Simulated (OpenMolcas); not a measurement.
**Rh⁵⁺ among point charges: CASSCF and CASPT2 levels and susceptibility**

How does a field of 6 point charges split the states of Rh⁵⁺, and what χT follows?

Method: state-averaged CASSCF and CASPT2, spin-orbit coupling by RASSI with atomic mean-field integrals. Code: OpenMolcas 26.06.

## (1) The atom as given

* Species: Rh⁵⁺ (rhodium, Z = 45, 40 electrons)
* Basis: ANO-RCC-VDZP [6s5p3d1f], 43 functions
* Scalar Hamiltonian: DKH2, point nucleus
* Inactive shells: 1s 2s 2p 3s 3p 3d 4s 4p
* Active space: 4 electrons in 5 orbitals (4d)
* Some configurations of this space: 4d4
* Orbitals: optimised for each spin and parity, averaged over all roots

Outer shells as boxes (Hund's rule):

4d4
```
4d [↑ ][↑ ][↑ ][↑ ][  ]
```

The ion sits among 6 point charges of -0.8 e arranged as a trigonal prism (D3h), 1.84 Å from the ion, with a polar angle of 57.4° against the regular 49.1°.

The work runs as a chain of OpenMolcas steps in one folder; each step below is one input file. Labels, J, g values, rates, χT and fits are worked out afterwards by a script from the matrices that RASSI stores.

## (2) Basis and integrals

Input file a.inp:

```
&GATEWAY
Coord
1

Rh 0.0 0.0 0.0
Basis=ANO-RCC-VDZP
Group=NoSym
NoMove
AngMom=0.0 0.0 0.0
AMFI
XField
6 Angstrom 0
1.550925 0.000000 0.990066 -0.800000
-0.775463 1.343141 0.990066 -0.800000
-0.775463 -1.343141 0.990066 -0.800000
1.550925 0.000000 -0.990066 -0.800000
-0.775463 1.343141 -0.990066 -0.800000
-0.775463 -1.343141 -0.990066 -0.800000
&SEWARD
```

Log:

```text
Basis set label: RH.ANO-RCC...6S5P3D1F.

      Electronic valence basis set:
      ------------------
      Associated Effective Charge  45.000000 au
      Associated Actual Charge     45.000000 au
      Nuclear Model: Point charge

      Shell  nPrim  nBasis  Cartesian Spherical Contaminant
         s      21       6        X
         p      18       5        X
         d      13       3                 X
         f       6       1                 X
                  Relativistic Douglas-Kroll-Hess integrals:
                    - DKH order of Hamiltonian: 2
                    - DKH order of Properties : 0
                  Atomic mean-field integrals
```

## (3) CASSCF: quintets, 5 roots

Input file a.inp:

```
&RASSCF
FileOrb=start.orb
Symmetry=1
Spin=5
nActEl=4 0 0
Inactive=18
Ras2=5
CIRoot=5 5 1
SDav=5
CIMx=300
Iter=120 100
PrWF=0.3
OrbListing=Nothing
MaxOrb=0
>>> COPY $Project.JobIph JOB001
```

start.orb holds the contracted functions of the basis, ordered by shell, or the orbitals of the step before.

Log, shortened:

```text
[...]
      Number of active orbitals                  5
[...]
      Spin quantum number                      2.0
[...]
      Active orbitals                            5
[...]
      Number of CSFs                             5
      Number of root(s) required                 5
[...]
      Convergence after  7 iterations
[...]
      Natural orbitals and occupation numbers for root  1
      sym 1:   1.000000   0.000000   1.000000   1.000000   1.000000
      Natural orbitals and occupation numbers for root  2
      sym 1:  -0.000000   1.000000   1.000000   1.000000   1.000000
      Natural orbitals and occupation numbers for root  3
      sym 1:  -0.000000   1.000000   1.000000   1.000000   1.000000
::    RASSCF root number  1 Total energy:  -4781.54089668
::    RASSCF root number  2 Total energy:  -4781.54089668
::    RASSCF root number  3 Total energy:  -4781.53999088
::    RASSCF root number  4 Total energy:  -4781.53999085
::    RASSCF root number  5 Total energy:  -4781.52939272
```

## (4) CASSCF: triplets, 45 roots

Input file a.inp:

```
&RASSCF
FileOrb=start.orb
Symmetry=1
Spin=3
nActEl=4 0 0
Inactive=18
Ras2=5
CIRoot=45 45 1
SDav=45
CIMx=300
Iter=120 100
PrWF=0.3
OrbListing=Nothing
MaxOrb=0
>>> COPY $Project.JobIph JOB002
```

Log, shortened:

```text
[...]
      Number of active orbitals                  5
[...]
      Spin quantum number                      1.0
[...]
      Active orbitals                            5
[...]
      Number of CSFs                            45
      Number of root(s) required                45
[...]
      Convergence after  7 iterations
[...]
      Natural orbitals and occupation numbers for root  1
      sym 1:   1.694237   0.284690   0.868192   0.284689   0.868192
      Natural orbitals and occupation numbers for root  2
      sym 1:   1.316401   0.811453   0.746676   0.365534   0.759937
      Natural orbitals and occupation numbers for root  3
      sym 1:   1.316351   0.365535   0.744845   0.811452   0.761817
::    RASSCF root number  1 Total energy:  -4781.44899339
::    RASSCF root number  2 Total energy:  -4781.44607558
::    RASSCF root number  3 Total energy:  -4781.44607557
[...]
::    RASSCF root number 27 Total energy:  -4781.41424551
::    RASSCF root number 28 Total energy:  -4781.41424551
::    RASSCF root number 29 Total energy:  -4781.41384541
::    RASSCF root number 30 Total energy:  -4781.41384540
```

## (5) Reference wave functions, singlets, 50 roots

Input file a.inp:

```
&RASSCF
FileOrb=start.orb
Symmetry=1
Spin=1
nActEl=4 0 0
Inactive=18
Ras2=5
CIRoot=50 50 1
SDav=50
CIMx=300
Iter=120 100
PrWF=0.3
OrbListing=Nothing
MaxOrb=0
>>> COPY $Project.JobIph JOB003
```

Log, shortened:

```text
[...]
      Number of active orbitals                  5
[...]
      Spin quantum number                      0.0
[...]
      Active orbitals                            5
[...]
      Number of CSFs                            50
      Number of root(s) required                50
[...]
      Convergence after  6 iterations
[...]
      Natural orbitals and occupation numbers for root  1
      sym 1:   1.807207   0.097816   0.998839   0.097301   0.998838
      Natural orbitals and occupation numbers for root  2
      sym 1:   1.807207   0.097301   0.998838   0.097815   0.998839
      Natural orbitals and occupation numbers for root  3
      sym 1:   1.290715   0.547760   0.806884   0.547755   0.806885
::    RASSCF root number  1 Total energy:  -4781.40173770
::    RASSCF root number  2 Total energy:  -4781.40173770
::    RASSCF root number  3 Total energy:  -4781.39789287
[...]
::    RASSCF root number 27 Total energy:  -4781.34664189
::    RASSCF root number 28 Total energy:  -4781.34406943
::    RASSCF root number 29 Total energy:  -4781.32488546
::    RASSCF root number 30 Total energy:  -4781.32369703
```

## (6) State interaction with spin-orbit coupling

Input file a.inp:

```
&RASSI
NrOfJobIphs=3 5 45 50
1 2 3 4 5
1 2 3 4 5 6 7 8 9 10 11 12 13 14 15 16 17 18 19 20 21 22 23 24 25 26 27
28 29 30 31 32 33 34 35 36 37 38 39 40 41 42 43 44 45
1 2 3 4 5 6 7 8 9 10 11 12 13 14 15 16 17 18 19 20 21 22 23 24 25 26 27
28 29 30 31 32 33 34 35 36 37 38 39 40 41 42 43 44 45 46 47 48 49 50
IphNames
JOB001
JOB002
JOB003
EJob
SpinOrbit
DIPRint=1.0
SOCoupling=1000.0
Subsets=2
Property=9
'ANGMOM' 1 'ANGMOM' 2 'ANGMOM' 3 'MLTPL  1' 1 'MLTPL  1' 2 'MLTPL  1' 3
'AMFI' 1 'AMFI' 2 'AMFI' 3
SOProperty=3
'ANGMOM' 1 'ANGMOM' 2 'ANGMOM' 3
```

Log:

```text
SPIN-FREE ENERGIES:
  (Shifted by EMIN (a.u.) =      -4781.5408966763)

 SF State       Relative EMIN(au)   Rel lowest level(eV)    D:o, cm**(-1)      L_eff

     1             0.0000000000        0.0000000000              0.0000         2.0
     2             0.0000000010        0.0000000284              0.0002         2.0
     3             0.0009057978        0.0246480130            198.7996         2.0
     4             0.0009058272        0.0246488126            198.8061         2.0
     5             0.0115039600        0.3130386988           2524.8274         2.0
     6             0.0919032891        2.5008158975          20170.4405         4.7
     7             0.0948210991        2.5802135518          20810.8258         4.9
     8             0.0948211097        2.5802138394          20810.8281         4.9
     9             0.0977480559        2.6598601050          21453.2185         5.0
    10             0.0977480559        2.6598601050          21453.2185         5.0
    11             0.0978864273        2.6636253813          21483.5875         4.5
    12             0.0979146133        2.6643923621          21489.7737         4.5
    13             0.0986719293        2.6849999812          21655.9853         4.9
    14             0.0986719302        2.6850000051          21655.9855         4.9
    15             0.1025351905        2.7901246737          22503.8731         4.9
    16             0.1025351905        2.7901246737          22503.8731         4.9
    17             0.1078173515        2.9338595948          23663.1735         2.7
    18             0.1106519394        3.0109926628          24285.2936         1.9
    19             0.1106519465        3.0109928561          24285.2952         1.9
    20             0.1141178231        3.1053041630          25045.9672         3.0
    21             0.1141178259        3.1053042390          25045.9678         3.0
    22             0.1152936798        3.1373008538          25304.0379         3.9
    23             0.1153022891        3.1375351229          25305.9274         3.9
    24             0.1161248020        3.1599168390          25486.4481         3.1
    25             0.1161248020        3.1599168390          25486.4481         3.1
    26             0.1178597300        3.2071266368          25867.2208         2.3
    27             0.1205698390        3.2808724600          26462.0210         3.8
    28             0.1205968867        3.2816084638          26467.9573         3.8
    29             0.1213837148        3.3030191482          26640.6461         4.0
    30             0.1213837153        3.3030191613          26640.6462         4.0
    31             0.1263420176        3.4379414392          27728.8677         4.0
    32             0.1266511617        3.4463536787          27796.7170         4.1
    33             0.1266511617        3.4463536787          27796.7170         4.1
    34             0.1270512710        3.4572412095          27884.5309         3.7
    35             0.1270512763        3.4572413521          27884.5320         3.7
    51             0.1391589718        3.7867085324          30541.8640         5.6
    52             0.1391589718        3.7867085324          30541.8640         5.6
    53             0.1430038076        3.8913318438          31385.7080         5.9
    54             0.1430307887        3.8920660361          31391.6296         5.9
    55             0.1437721017        3.9122381911          31554.3290         5.2
Eigenvalues of complex Hamiltonian:
   -----------------------------------
  (Shifted by EMIN (a.u.) =      -4781.5408966763)

 SO State       Relative EMIN(au)   Rel lowest level(eV)    D:o, cm**(-1)     J-value

     1            -0.0139742347        0.0000000000              0.0000         0.4
     2            -0.0123309798        0.0447152440            360.6528         1.0
     3            -0.0102018741        0.1026511627            827.9375         1.0
     4            -0.0102018599        0.1026515492            827.9406         1.0
     5            -0.0061412999        0.2131450153           1719.1305         1.8
     6            -0.0061412977        0.2131450735           1719.1310         1.8
     7            -0.0056913442        0.2253889326           1817.8843         1.3
     8            -0.0056913436        0.2253889483           1817.8845         1.3
     9            -0.0045902724        0.2553506231           2059.5417         2.2
    10            -0.0007884764        0.3588027629           2893.9394         1.3
    11            -0.0007883012        0.3588075310           2893.9779         1.3
    12            -0.0004858328        0.3670381152           2960.3620         3.0
    13             0.0008191561        0.4025486710           3246.7740         3.0
    14             0.0008191673        0.4025489749           3246.7764         3.0
    15             0.0030437547        0.4630830830           3735.0170         2.8
    16             0.0030437551        0.4630830951           3735.0171         2.8
    17             0.0057444877        0.5365737725           4327.7593         1.6
    18             0.0057444877        0.5365737725           4327.7593         1.6
    19             0.0062919213        0.5514702005           4447.9071         2.8
    20             0.0062921143        0.5514754520           4447.9495         2.8
    21             0.0120631203        0.7085125231           5714.5389         3.1
    22             0.0120631202        0.7085125227           5714.5389         3.1
    23             0.0132454705        0.7406859127           5974.0348         3.7
    24             0.0132454762        0.7406860686           5974.0360         3.7
    25             0.0135832333        0.7498769075           6048.1651         3.9
    26             0.0793464161        2.5393842731          20481.5154         3.0
    27             0.0850023565        2.6932902526          21722.8509         3.8
    28             0.0850023634        2.6932904396          21722.8524         3.8
    29             0.0866109459        2.7370622002          22075.8954         3.3
    30             0.0866109463        2.7370622114          22075.8955         3.3
    31             0.0880185027        2.7753637719          22384.8184         1.8
    32             0.0880185027        2.7753637723          22384.8184         1.8
    33             0.0905392640        2.8439571822          22938.0616         2.5
    34             0.0908205396        2.8516110811          22999.7945         4.5
    35             0.0908205398        2.8516110865          22999.7945         4.5
    36             0.0908700114        2.8529572779          23010.6523         4.7
    37             0.0911092700        2.8594678362          23063.1635         2.9
    38             0.0911124543        2.8595544850          23063.8623         2.9
    39             0.0926261485        2.9007442015          23396.0798         4.4
    40             0.0926261488        2.9007442103          23396.0799         4.4
    41             0.0942833933        2.9458401294          23759.8030         3.8
Weights of the five most important spin-orbit-free states for each spin-orbit state.

 SO State  Total energy (au)           Spin-free states, spin, and weights
 -------------------------------------------------------------------------------------------------------
    1        -0.013974       1 2.0  0.2996    2 2.0  0.2996    3 2.0  0.1573    4 2.0  0.1573    5 2.0  0.0534
    2        -0.012331       1 2.0  0.4030    2 2.0  0.4030    3 2.0  0.0868    4 2.0  0.0868   19 1.0  0.0072
    3        -0.010202       3 2.0  0.3872    1 2.0  0.2343    2 2.0  0.2343    5 2.0  0.0739    4 2.0  0.0506
    4        -0.010202       4 2.0  0.3872    2 2.0  0.2343    1 2.0  0.2343    5 2.0  0.0739    3 2.0  0.0506
    5        -0.006141       4 2.0  0.3751    3 2.0  0.3690    1 2.0  0.0936    2 2.0  0.0936    5 2.0  0.0567
    6        -0.006141       3 2.0  0.3751    4 2.0  0.3690    2 2.0  0.0936    1 2.0  0.0936    5 2.0  0.0567
    7        -0.005691       1 2.0  0.5344    3 2.0  0.2071    4 2.0  0.2070    5 2.0  0.0413   18 1.0  0.0025
    8        -0.005691       2 2.0  0.5344    3 2.0  0.2071    4 2.0  0.2070    5 2.0  0.0413   18 1.0  0.0025
    9        -0.004590       4 2.0  0.2270    3 2.0  0.2270    1 2.0  0.1886    2 2.0  0.1886    5 2.0  0.1562
   10        -0.000788       2 2.0  0.2824    1 2.0  0.2824    4 2.0  0.2128    3 2.0  0.2128   22 1.0  0.0026
   11        -0.000788       1 2.0  0.2824    2 2.0  0.2824    4 2.0  0.2128    3 2.0  0.2128   23 1.0  0.0026
   12        -0.000486       3 2.0  0.4072    4 2.0  0.4072    1 2.0  0.0880    2 2.0  0.0880   21 1.0  0.0024
```

These steps: 36 s of run time, 1 thread, shared host.

Spin-free states, with their symmetry labels:

| state | degeneracy | E (cm-1) | free-ion L (%) |
| --- | --- | --- | --- |
| 5E | 2 | 0 | D (100) |
| 5E | 2 | 199 | D (100) |
| 5A1 | 1 | 2525 | D (100) |
| 3A2 | 1 | 20170 | H (85) |
| 3E | 2 | 20811 | H (95) |
| 3E | 2 | 21453 | H (100) |
| 3A2 | 1 | 21484 | H (71) |
| 3A1 | 1 | 21490 | H (71) |
| 3E | 2 | 21656 | H (97) |
| 3E | 2 | 22504 | H (94) |
| 3A2 | 1 | 23663 | P (45) |
| 3E | 2 | 24285 | P (76) |
| 3E | 2 | 25046 | F (81) |
| 3A2 | 1 | 25304 | F (53) |
| 3A1 | 1 | 25306 | F (53) |
| 3E | 2 | 25486 | F (94) |
| 3A2 | 1 | 25867 | F (53) |
| 3A1 | 1 | 26462 | G (76) |
| 3A2 | 1 | 26468 | G (76) |
| 3E | 2 | 26641 | G (97) |
| 3A1 | 1 | 27729 | G (97) |
| 3E | 2 | 27797 | G (94) |
| 3E | 2 | 27885 | G (84) |
| 1E | 2 | 30542 | I (78) |

With spin-orbit coupling:

```
E (cm-1)  Degeneracy  Label  2S+1                g
     0.0           1     A1     5                 
   360.7           1     A2     5                 
   827.9           2      E     5   0.00 0.00 1.62
    1719           2      E     5   0.00 0.00 4.72
    1818           2      E     5   0.00 0.00 5.00
    2060           1     A1     5                 
    2894           2            5   0.00 0.00 8.84
    2960           1     A2     5                 
    3247           2      E     5   0.00 0.00 1.86
    3735           2      E     5   0.00 0.00 5.41
    4328           2      E     5  0.00 0.00 11.97
    4448           2            5   0.00 0.00 9.12
    5715           2      E     5   0.00 0.00 7.55
    5974           2      E     5   0.00 0.00 3.78
    6048           1     A1     5                 
   20482           1     A1     3                 
   21723           2      E     3   0.00 0.00 2.32
   22076           2      E     3   0.00 0.00 2.79
   22385           2      E     3   0.00 0.00 6.54
   22938           1     A1     3                 
   23000           2      E     3   0.00 0.00 2.29
   23011           1     A2     3                 
   23063           1     A1     3                 
   23064           1     A2     3
```

The table of states holds 24 of 65 computed; the rest, higher up, is left out. Labels of spin-orbit levels are those of the rotation subgroup (D3 for D3h). Principal g values are given for doublets only; a zero marks a field direction without first-order Zeeman splitting.

Powder χT (cm³ K/mol): 0.00 at 2 K, 0.01 at 5 K, 0.02 at 10 K, 0.04 at 20 K, 0.11 at 50 K, 0.21 at 100 K, 0.32 at 150 K, 0.41 at 200 K, 0.50 at 250 K, 0.58 at 300 K.

[end of part 1 of 2]

Cost: of two timed runs behind this, the shorter took 11 s of wall time and the longer 36 s, on one thread (processor not recorded).
